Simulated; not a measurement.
**C₂H₈B₂Si: one molecule under many settings**

How do the results and run time of C₂H₈B₂Si respond when the settings are drawn wide?

Computed with an electronic-structure code, Gaussian basis. Level: the settings change from run to run.

### 1 The molecule

The structure was relaxed beforehand with PBE0-D4 in a triple-zeta def2 set.

13 atoms, charge 0, spin multiplicity 1.

Atoms are counted from 1 here; the program's logs count them from 0.

Bond lengths: B1–B2 1.512 Å, B1–Si4 2.084 Å, B1–H6 1.376 Å, B1–H7 1.181 Å, B2–C3 1.518 Å, B2–Si4 2.054 Å, B2–H6 1.354 Å, C3–Si4 1.948 Å, C3–H8 1.087 Å, C3–H9 1.087 Å, Si4–C5 1.868 Å, Si4–H10 1.482 Å, C5–H11 1.092 Å, C5–H12 1.092 Å, C5–H13 1.092 Å. Angles: B2–B1–Si4 67.5°, B2–B1–H6 55.7°, B2–B1–H7 156.0°, Si4–B1–H6 87.3°, Si4–B1–H7 136.5°, H6–B1–H7 115.3°, B1–B2–C3 133.5°, B1–B2–Si4 69.6°, B1–B2–H6 57.1°, C3–B2–Si4 64.0°, C3–B2–H6 117.2°, Si4–B2–H6 89.2°, B2–C3–Si4 71.5°, B2–C3–H8 116.8°, B2–C3–H9 121.1°, Si4–C3–H8 114.1°, Si4–C3–H9 114.8°, H8–C3–H9 112.4° and more.

### 2 BHLYP/def2-TZVPD

Options: D3(BJ) with three-body dispersion, the search for lower states set to full.

Input file in.yaml:

```yaml
crystal:
  periodic: [false, false, false]
  atoms:
    - {symbol: B, position_ang: [0.843109, 1.606682, 0.655768]}
    - {symbol: B, position_ang: [-0.392250, 1.038565, 1.317726]}
    - {symbol: C, position_ang: [-1.109577, -0.296290, 1.222092]}
    - {symbol: Si, position_ang: [0.524854, -0.394553, 0.167387]}
    - {symbol: C, position_ang: [0.195071, -0.855975, -1.612835]}
    - {symbol: H, position_ang: [-0.444526, 1.848177, 0.233532]}
    - {symbol: H, position_ang: [1.629793, 2.441583, 0.376618]}
    - {symbol: H, position_ang: [-1.102715, -0.921298, 2.111567]}
    - {symbol: H, position_ang: [-2.027942, -0.401241, 0.649812]}
    - {symbol: H, position_ang: [1.525127, -1.263221, 0.832283]}
    - {symbol: H, position_ang: [-0.099451, -1.904552, -1.697763]}
    - {symbol: H, position_ang: [1.086406, -0.696759, -2.223172]}
    - {symbol: H, position_ang: [-0.607499, -0.235820, -2.018414]}
basis:
  gaussian: {orbitals: def2-TZVPD}
hamiltonian: {xc: {name: BHLYP}, dispersion: d3bjatm}
scf: {lower_state_search: full}
```

Run with:

```bash
$ dft run in.yaml --threads 4 --pin off --events-out ev --progress --plain --max-ram 10444MiB
```

The program printed:

```text
Functional definition: BHLYP
  name "BHLYP"
  cite "Becke, J. Chem. Phys. 98, 1372 (1993) doi:10.1063/1.464304"
  cite "Becke, Phys. Rev. A 38, 3098 (1988) doi:10.1103/PhysRevA.38.3098"
  cite "Lee, Yang & Parr, Phys. Rev. B 37, 785 (1988) doi:10.1103/PhysRevB.37.785"
  parameter a = 0.5
  exchange = (1 - a)*b88_x + a*exact_x
  correlation = lyp_c
1593 factors; their error is unknown
mean field evaluation 1: about -11424.9028 eV, gradient 5.6e1 eV
mean field evaluation 2: about -11427.0503 eV, gradient 4.7e1 eV
mean field evaluation 4: about -11432.5752 eV, gradient 2.5e0 eV
mean field evaluation 8: about -11432.5943 eV, gradient 3.1e-2 eV
mean field evaluation 16: about -11432.6092 eV, gradient 5.7e-5 eV
mean field -11432.60923537 eV, -420.1406400988 hartree, gradient 5.7e-5 eV, S^2 0.000000; 0 other end points of the search recorded, 0 dependent functions left out
reference -11432.60945349 eV, -420.1406481147 hartree; 22, 22 occupied and 241, 241 virtual orbitals, 1593 factors
Total energy: -11433.03464284 eV, -420.1562735351 hartree
```

Run time: 4.4 s. Hardware: 4 threads of Arm Neoverse V1, shared host; peak memory 0.55 GiB.

### 3 BLYP/cc-pVDZ

This run has a point charge of 1.00 e beside it, D3(BJ) dispersion.

Changes to in.yaml since step 2:

```diff
@@ -17,4 +17,4 @@
 basis:
-  gaussian: {orbitals: def2-TZVPD}
-hamiltonian: {xc: {name: BHLYP}, dispersion: d3bjatm}
-scf: {lower_state_search: full}
+  gaussian: {orbitals: cc-pVDZ, point_charges: [{charge: 1.00, position_ang: [6.479, 0.428, 0.945]}]}
+hamiltonian: {xc: {name: BLYP}, dispersion: d3bj}
+output: {forces: true}
```

Same command.

The program printed:

```text
Functional definition: BLYP
  name "BLYP"
  cite "Becke, Phys. Rev. A 38, 3098 (1988) doi:10.1103/PhysRevA.38.3098"
  cite "Lee, Yang & Parr, Phys. Rev. B 37, 785 (1988) doi:10.1103/PhysRevB.37.785"
  parameter beta = 0.0042
  parameter a = 0.04918
  parameter b = 0.132
  parameter c = 0.2533
  parameter d = 0.349
  exchange = b88_x(beta = beta)
  correlation = lyp_c(a = a, b = b, c = c, d = d)
1370 factors; their error is unknown
mean field evaluation 1: about -11415.0531 eV, gradient 7.6e1 eV
mean field evaluation 2: about -11395.5874 eV, gradient 1.1e2 eV
mean field evaluation 4: about -11430.2107 eV, gradient 1.1e1 eV
mean field evaluation 8: about -11430.5812 eV, gradient 2.8e-1 eV
mean field evaluation 16: about -11430.5346 eV, gradient 3.1e-4 eV
mean field -11430.53455499 eV, -420.0643970012 hartree, gradient 2.3e-5 eV, S^2 0.000000; 0 other end points of the search recorded, 0 dependent functions left out
the calculation of the forces begins
reference -11430.53492341 eV, -420.0644105406 hartree; 22, 22 occupied and 92, 92 virtual orbitals, 1370 factors
Total energy: -11431.17374868 eV, -420.0878869363 hartree
Atom 0 at     0.843109     1.606682     0.655768 Å, force     0.405189     0.119034    -0.089834 eV/Å
Atom 1 at    -0.392250     1.038565     1.317726 Å, force    -0.469168     0.146463     0.782323 eV/Å
Atom 2 at    -1.109577    -0.296290     1.222092 Å, force    -0.021359     0.164588     0.114207 eV/Å
Atom 3 at     0.524854    -0.394553     0.167387 Å, force     0.280246    -0.195230    -0.235004 eV/Å
Atom 4 at     0.195071    -0.855975    -1.612835 Å, force     0.030295    -0.027051     0.037515 eV/Å
Atom 5 at    -0.444526     1.848177     0.233532 Å, force    -0.159731     0.254669    -0.305866 eV/Å
Atom 6 at     1.629793     2.441583     0.376618 Å, force     0.252187     0.260624    -0.056463 eV/Å
Atom 7 at    -1.102715    -0.921298     2.111567 Å, force    -0.008097    -0.315145     0.443388 eV/Å
Atom 8 at    -2.027942    -0.401241     0.649812 Å, force    -0.441434    -0.059595    -0.297496 eV/Å
Atom 9 at     1.525127    -1.263221     0.832283 Å, force     0.285144    -0.226595     0.185898 eV/Å
Atom 10 at    -0.099451    -1.904552    -1.697763 Å, force    -0.156293    -0.523786    -0.051754 eV/Å
Atom 11 at     1.086406    -0.696759    -2.223172 Å, force     0.437353     0.078403    -0.345654 eV/Å
Atom 12 at    -0.607499    -0.235820    -2.018414 Å, force    -0.386161     0.307489    -0.192716 eV/Å
Dipole moment:    -0.437018    -0.294875    -0.295226 e Å
```

Run time: 1.4 s. Hardware: 4 threads of Arm Neoverse V1, shared host; peak memory 0.52 GiB.

Largest force 0.924 eV/Å, dipole 2.90 D.

### 4 PBEsol/pcseg-2

Set apart from the defaults: relativity set to none.

Changes to in.yaml since step 3:

```diff
@@ -17,4 +17,3 @@
 basis:
-  gaussian: {orbitals: cc-pVDZ, point_charges: [{charge: 1.00, position_ang: [6.479, 0.428, 0.945]}]}
-hamiltonian: {xc: {name: BLYP}, dispersion: d3bj}
-output: {forces: true}
+  gaussian: {orbitals: pcseg-2}
+hamiltonian: {xc: {name: PBEsol}, pseudopotentials: {relativity: none}}
```

Launched as before.

The program printed:

```text
Functional definition: PBEsol
  name "PBEsol"
  cite "Perdew et al., Phys. Rev. Lett. 100, 136406 (2008) doi:10.1103/PhysRevLett.100.136406"
  cite "Perdew, Burke & Ernzerhof, Phys. Rev. Lett. 77, 3865 (1996) doi:10.1103/PhysRevLett.77.3865"
  parent pbesol
  exchange = pbesol_x
  correlation = pbesol_c
1350 factors; their error is unknown
mean field evaluation 1: about -11374.3644 eV, gradient 8.9e1 eV
mean field evaluation 2: about -11345.1798 eV, gradient 1.3e2 eV
mean field evaluation 4: about -11393.2629 eV, gradient 1.8e1 eV
mean field evaluation 8: about -11394.2396 eV, gradient 1.4e-1 eV
mean field evaluation 16: about -11394.1606 eV, gradient 1.5e-3 eV
mean field -11394.16055319 eV, -418.7276770903 hartree, gradient 7.0e-5 eV, S^2 0.000000; 0 other end points of the search recorded, 0 dependent functions left out
reference -11394.16061444 eV, -418.7276793411 hartree; 22, 22 occupied and 244, 244 virtual orbitals, 1350 factors
Total energy: -11394.16061444 eV, -418.7276793411 hartree
```

Wall time 2.4 s (4 threads of Arm Neoverse V1, shared host); peak memory 0.52 GiB.

### 5 RPBE/aug-pcseg-2

Options: D4 dispersion.

Changes to in.yaml since step 4:

```diff
@@ -17,3 +17,4 @@
 basis:
-  gaussian: {orbitals: pcseg-2}
-hamiltonian: {xc: {name: PBEsol}, pseudopotentials: {relativity: none}}
+  gaussian: {orbitals: aug-pcseg-2}
+hamiltonian: {xc: {name: RPBE}, dispersion: d4}
+output: {forces: true}
```

Same command.

The program printed:

```text
Functional definition: RPBE
  name "RPBE"
  cite "Hammer, Hansen & Nørskov, Phys. Rev. B 59, 7413 (1999) doi:10.1103/PhysRevB.59.7413"
  cite "Perdew, Burke & Ernzerhof, Phys. Rev. Lett. 77, 3865 (1996) doi:10.1103/PhysRevLett.77.3865"
  parameter kappa = 0.804
  parameter beta = 0.06672455060314922
  exchange = rpbe_x(kappa = kappa, mu = beta*pi^2/3)
  correlation = pbe_c(beta = beta)
1622 factors; their error is unknown
mean field evaluation 1: about -11414.6052 eV, gradient 9.0e1 eV
mean field evaluation 2: about -11381.0530 eV, gradient 1.3e2 eV
mean field evaluation 4: about -11433.9392 eV, gradient 1.9e1 eV
mean field evaluation 8: about -11435.0803 eV, gradient 1.7e-1 eV
mean field evaluation 16: about -11435.0221 eV, gradient 1.3e-3 eV
mean field -11435.02207401 eV, -420.2293102837 hartree, gradient 2.1e-5 eV, S^2 0.000000; 0 other end points of the search recorded, 0 dependent functions left out
the calculation of the forces begins
reference -11435.02214886 eV, -420.2293130344 hartree; 22, 22 occupied and 396, 396 virtual orbitals, 1622 factors
Total energy: -11436.03188583 eV, -420.2664201834 hartree
Atom 0 at     0.843109     1.606682     0.655768 Å, force     0.307055     0.130947    -0.093524 eV/Å
Atom 1 at    -0.392250     1.038565     1.317726 Å, force    -0.171060     0.134896     0.368661 eV/Å
Atom 2 at    -1.109577    -0.296290     1.222092 Å, force    -0.160606    -0.127534     0.013852 eV/Å
Atom 3 at     0.524854    -0.394553     0.167387 Å, force     0.186458    -0.011226     0.016676 eV/Å
Atom 4 at     0.195071    -0.855975    -1.612835 Å, force    -0.025241     0.002064    -0.041629 eV/Å
Atom 5 at    -0.444526     1.848177     0.233532 Å, force    -0.085557     0.117555    -0.137222 eV/Å
Atom 6 at     1.629793     2.441583     0.376618 Å, force     0.095265     0.098419    -0.039828 eV/Å
Atom 7 at    -1.102715    -0.921298     2.111567 Å, force    -0.017910    -0.134460     0.189827 eV/Å
Atom 8 at    -2.027942    -0.401241     0.649812 Å, force    -0.196548    -0.044426    -0.119252 eV/Å
Atom 9 at     1.525127    -1.263221     0.832283 Å, force     0.113397    -0.097916     0.085071 eV/Å
Atom 10 at    -0.099451    -1.904552    -1.697763 Å, force    -0.065133    -0.228079    -0.023828 eV/Å
Atom 11 at     1.086406    -0.696759    -2.223172 Å, force     0.188707     0.031855    -0.134183 eV/Å
Atom 12 at    -0.607499    -0.235820    -2.018414 Å, force    -0.168826     0.127905    -0.084620 eV/Å
Dipole moment:    -0.190402    -0.263138    -0.271094 e Å
```

Run time: 8 s. Hardware: 4 threads of Arm Neoverse V1, shared host; peak memory 0.63 GiB.

Largest force 0.428 eV/Å, dipole 2.03 D.

### 6 B3LYP/pcseg-2

This run has multiplicity 3.

Changes to in.yaml since step 5:

```diff
@@ -17,4 +17,5 @@
 basis:
-  gaussian: {orbitals: aug-pcseg-2}
-hamiltonian: {xc: {name: RPBE}, dispersion: d4}
+  gaussian: {orbitals: pcseg-2}
+magnetization: {spin_polarized: true, initial_magnetization: 2}
+hamiltonian: {xc: {name: B3LYP}}
 output: {forces: true}
```

Same command.

The program printed:

```text
Functional definition: B3LYP
  name "B3LYP"
  cite "Stephens, Devlin, Chabalowski & Frisch, J. Phys. Chem. 98, 11623 (1994) doi:10.1021/j100096a001"
  cite "Becke, Phys. Rev. A 38, 3098 (1988) doi:10.1103/PhysRevA.38.3098"
  cite "Lee, Yang & Parr, Phys. Rev. B 37, 785 (1988) doi:10.1103/PhysRevB.37.785"
  cite "Vosko, Wilk & Nusair, Can. J. Phys. 58, 1200 (1980) doi:10.1139/p80-159"
  parameter a0 = 0.2
  parameter ax = 0.72
  parameter ac = 0.81
  exchange = (1 - a0 - ax)*slater_x + ax*b88_x + a0*exact_x
  correlation = (1 - ac)*vwn_rpa_c + ac*lyp_c
1375 factors; their error is unknown
mean field evaluation 1: about -11417.6960 eV, gradient 5.5e1 eV
mean field evaluation 2: about -11401.7639 eV, gradient 7.1e1 eV
mean field evaluation 4: about -11432.1187 eV, gradient 5.7e0 eV
mean field evaluation 8: about -11432.3008 eV, gradient 1.6e-1 eV
mean field evaluation 16: about -11432.2811 eV, gradient 3.6e-3 eV
mean field -11432.28108043 eV, -420.1285806272 hartree, gradient 4.3e-5 eV, S^2 2.006369; 2 other end points of the search recorded, 0 dependent functions left out
the calculation of the forces begins
reference -11432.28141399 eV, -420.1285928854 hartree; 23, 21 occupied and 243, 245 virtual orbitals, 1375 factors
Total energy: -11432.28141399 eV, -420.1285928854 hartree
Atom 0 at     0.843109     1.606682     0.655768 Å, force     2.235932    -0.021929    -2.614916 eV/Å
Atom 1 at    -0.392250     1.038565     1.317726 Å, force    -3.368936     1.457367     2.381657 eV/Å
Atom 2 at    -1.109577    -0.296290     1.222092 Å, force     0.814793    -1.013571    -1.127558 eV/Å
Atom 3 at     0.524854    -0.394553     0.167387 Å, force     0.139696    -1.452347     0.687315 eV/Å
Atom 4 at     0.195071    -0.855975    -1.612835 Å, force     0.298866     0.384639    -0.464204 eV/Å
Atom 5 at    -0.444526     1.848177     0.233532 Å, force     0.043282     0.651965     0.699765 eV/Å
Atom 6 at     1.629793     2.441583     0.376618 Å, force    -0.228997     0.087477     0.197896 eV/Å
Atom 7 at    -1.102715    -0.921298     2.111567 Å, force     0.054472    -0.003020    -0.068805 eV/Å
Atom 8 at    -2.027942    -0.401241     0.649812 Å, force    -0.038141     0.216778     0.277720 eV/Å
Atom 9 at     1.525127    -1.263221     0.832283 Å, force     0.080896    -0.168842    -0.056998 eV/Å
Atom 10 at    -0.099451    -1.904552    -1.697763 Å, force    -0.033470    -0.034612     0.175481 eV/Å
Atom 11 at     1.086406    -0.696759    -2.223172 Å, force    -0.037412    -0.039642    -0.087700 eV/Å
Atom 12 at    -0.607499    -0.235820    -2.018414 Å, force     0.039018    -0.064262     0.000346 eV/Å
Dipole moment:     0.081579    -0.240611    -0.412687 e Å
```

It took 11 s on 4 threads of Arm Neoverse V1, shared host; peak memory 0.87 GiB.

Largest force 4.376 eV/Å, dipole 2.33 D, ⟨S²⟩ 2.006.

(Part 1 of 2 ends here.)
